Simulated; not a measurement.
# PtS: the cost of one run

Method: DFT PBE, scalar-relativistic, plane waves, PAW.

### 1 Starting point

Symmetry: P4_2/mmc, No. 131, tetragonal system. Conventional cell: a = 3.494 Å, b = 3.494 Å, c = 6.116 Å, α = 90.00°, β = 90.00°, γ = 90.00°. Pt (site symmetry mmm) is surrounded by 4 S at 2.32 Å. Around S (site symmetry -4m2) lie 4 Pt at 2.32 Å.

As a file:

```
CELL_PARAMETERS angstrom
-6.98892 -6.98892 0.00000
6.98892 -6.98892 0.00000
0.00000 6.98892 12.23259
ATOMIC_POSITIONS crystal
Pt 0.00000 0.25000 0.25000
Pt 0.75000 0.00000 0.25000
Pt 0.00000 0.25000 0.75000
Pt 0.75000 0.00000 0.75000
Pt 0.00000 0.75000 0.75000
Pt 0.50000 0.25000 0.25000
Pt 0.75000 0.50000 0.75000
Pt 0.00000 0.75000 0.25000
Pt 0.25000 0.00000 0.25000
Pt 0.50000 0.25000 0.75000
Pt 0.75000 0.50000 0.25000
Pt 0.25000 0.00000 0.75000
Pt 0.50000 0.75000 0.75000
Pt 0.25000 0.50000 0.75000
Pt 0.50000 0.75000 0.25000
Pt 0.25000 0.50000 0.25000
Pt 0.87500 0.37500 0.50000
Pt 0.62500 0.12500 0.50000
Pt 0.87500 0.37500 0.00000
Pt 0.62500 0.12500 0.00000
Pt 0.87500 0.87500 0.00000
Pt 0.37500 0.37500 0.50000
Pt 0.62500 0.62500 0.00000
Pt 0.87500 0.87500 0.50000
Pt 0.12500 0.12500 0.50000
Pt 0.37500 0.37500 0.00000
Pt 0.62500 0.62500 0.50000
Pt 0.12500 0.12500 0.00000
Pt 0.37500 0.87500 0.00000
Pt 0.12500 0.62500 0.00000
Pt 0.37500 0.87500 0.50000
Pt 0.12500 0.62500 0.50000
S 0.68750 0.18750 0.37500
S 0.93750 0.43750 0.87500
S 0.68750 0.18750 0.87500
S 0.93750 0.43750 0.37500
S 0.68750 0.68750 0.87500
S 0.93750 0.93750 0.37500
S 0.18750 0.18750 0.37500
S 0.43750 0.43750 0.87500
S 0.68750 0.68750 0.37500
S 0.93750 0.93750 0.87500
S 0.18750 0.18750 0.87500
S 0.43750 0.43750 0.37500
S 0.18750 0.68750 0.87500
S 0.43750 0.93750 0.37500
S 0.18750 0.68750 0.37500
S 0.43750 0.93750 0.87500
S 0.56250 0.06250 0.12500
S 0.81250 0.31250 0.62500
S 0.56250 0.06250 0.62500
S 0.81250 0.31250 0.12500
S 0.56250 0.56250 0.62500
S 0.81250 0.81250 0.12500
S 0.06250 0.06250 0.12500
S 0.31250 0.31250 0.62500
S 0.56250 0.56250 0.12500
S 0.81250 0.81250 0.62500
S 0.06250 0.06250 0.62500
S 0.31250 0.31250 0.12500
S 0.06250 0.56250 0.62500
S 0.31250 0.81250 0.12500
S 0.06250 0.56250 0.12500
S 0.31250 0.81250 0.62500
```

The runs take a perfect supercell of 64 atoms; the defect goes to fractional position (0.000, 0.250, 0.250).

### 2 The perfect supercell

input.yaml reads:

```yaml
crystal:
  lattice:
    - [-6.988923, -6.988923, 0.0]
    - [6.988923, -6.988923, 0.0]
    - [0.0, 6.988923, 12.232588]
  atoms:
    - { symbol: Pt, position: [0.0, 0.25, 0.25] }
    - { symbol: Pt, position: [0.75, 0.0, 0.25] }
    - { symbol: Pt, position: [0.0, 0.25, 0.75] }
    - { symbol: Pt, position: [0.75, 0.0, 0.75] }
    - { symbol: Pt, position: [0.0, 0.75, 0.75] }
    - { symbol: Pt, position: [0.5, 0.25, 0.25] }
    - { symbol: Pt, position: [0.75, 0.5, 0.75] }
    - { symbol: Pt, position: [0.0, 0.75, 0.25] }
    - { symbol: Pt, position: [0.25, 0.0, 0.25] }
    - { symbol: Pt, position: [0.5, 0.25, 0.75] }
    - { symbol: Pt, position: [0.75, 0.5, 0.25] }
    - { symbol: Pt, position: [0.25, 0.0, 0.75] }
    - { symbol: Pt, position: [0.5, 0.75, 0.75] }
    - { symbol: Pt, position: [0.25, 0.5, 0.75] }
    - { symbol: Pt, position: [0.5, 0.75, 0.25] }
    - { symbol: Pt, position: [0.25, 0.5, 0.25] }
    - { symbol: Pt, position: [0.875, 0.375, 0.5] }
    - { symbol: Pt, position: [0.625, 0.125, 0.5] }
    - { symbol: Pt, position: [0.875, 0.375, 0.0] }
    - { symbol: Pt, position: [0.625, 0.125, 0.0] }
    - { symbol: Pt, position: [0.875, 0.875, 0.0] }
    - { symbol: Pt, position: [0.375, 0.375, 0.5] }
    - { symbol: Pt, position: [0.625, 0.625, 0.0] }
    - { symbol: Pt, position: [0.875, 0.875, 0.5] }
    - { symbol: Pt, position: [0.125, 0.125, 0.5] }
    - { symbol: Pt, position: [0.375, 0.375, 0.0] }
    - { symbol: Pt, position: [0.625, 0.625, 0.5] }
    - { symbol: Pt, position: [0.125, 0.125, 0.0] }
    - { symbol: Pt, position: [0.375, 0.875, 0.0] }
    - { symbol: Pt, position: [0.125, 0.625, 0.0] }
    - { symbol: Pt, position: [0.375, 0.875, 0.5] }
    - { symbol: Pt, position: [0.125, 0.625, 0.5] }
    - { symbol: S, position: [0.6875, 0.1875, 0.375] }
    - { symbol: S, position: [0.9375, 0.4375, 0.875] }
    - { symbol: S, position: [0.6875, 0.1875, 0.875] }
    - { symbol: S, position: [0.9375, 0.4375, 0.375] }
    - { symbol: S, position: [0.6875, 0.6875, 0.875] }
    - { symbol: S, position: [0.9375, 0.9375, 0.375] }
    - { symbol: S, position: [0.1875, 0.1875, 0.375] }
    - { symbol: S, position: [0.4375, 0.4375, 0.875] }
    - { symbol: S, position: [0.6875, 0.6875, 0.375] }
    - { symbol: S, position: [0.9375, 0.9375, 0.875] }
    - { symbol: S, position: [0.1875, 0.1875, 0.875] }
    - { symbol: S, position: [0.4375, 0.4375, 0.375] }
    - { symbol: S, position: [0.1875, 0.6875, 0.875] }
    - { symbol: S, position: [0.4375, 0.9375, 0.375] }
    - { symbol: S, position: [0.1875, 0.6875, 0.375] }
    - { symbol: S, position: [0.4375, 0.9375, 0.875] }
    - { symbol: S, position: [0.5625, 0.0625, 0.125] }
    - { symbol: S, position: [0.8125, 0.3125, 0.625] }
    - { symbol: S, position: [0.5625, 0.0625, 0.625] }
    - { symbol: S, position: [0.8125, 0.3125, 0.125] }
    - { symbol: S, position: [0.5625, 0.5625, 0.625] }
    - { symbol: S, position: [0.8125, 0.8125, 0.125] }
    - { symbol: S, position: [0.0625, 0.0625, 0.125] }
    - { symbol: S, position: [0.3125, 0.3125, 0.625] }
    - { symbol: S, position: [0.5625, 0.5625, 0.125] }
    - { symbol: S, position: [0.8125, 0.8125, 0.625] }
    - { symbol: S, position: [0.0625, 0.0625, 0.625] }
    - { symbol: S, position: [0.3125, 0.3125, 0.125] }
    - { symbol: S, position: [0.0625, 0.5625, 0.625] }
    - { symbol: S, position: [0.3125, 0.8125, 0.125] }
    - { symbol: S, position: [0.0625, 0.5625, 0.125] }
    - { symbol: S, position: [0.3125, 0.8125, 0.625] }
basis:
  ecutwfc: 420
  fft_grid_basis: typed
kpoints:
  mp_grid: { grid: [1, 1, 1] }
hamiltonian:
  xc: pbe
  pseudopotentials: { kind: paw }
scf:
  occupations: { method: gaussian, width: 0.05 }
output:
  forces: true
  stress: false
  eigenvalues: true
  bader: false
  write_density: true
  volumetric_format: npy
```

Run with:

```console
dft run input.yaml --threads 8 --pin off --max-ram 16384MiB --backend cpu --events-out ev --progress --plain --runs-dir out
```

Q: Estimate wall time and peak memory on 8 threads of Arm Neoverse V2, shared host.

About 7.1 s, with a peak of 1.8 GiB.
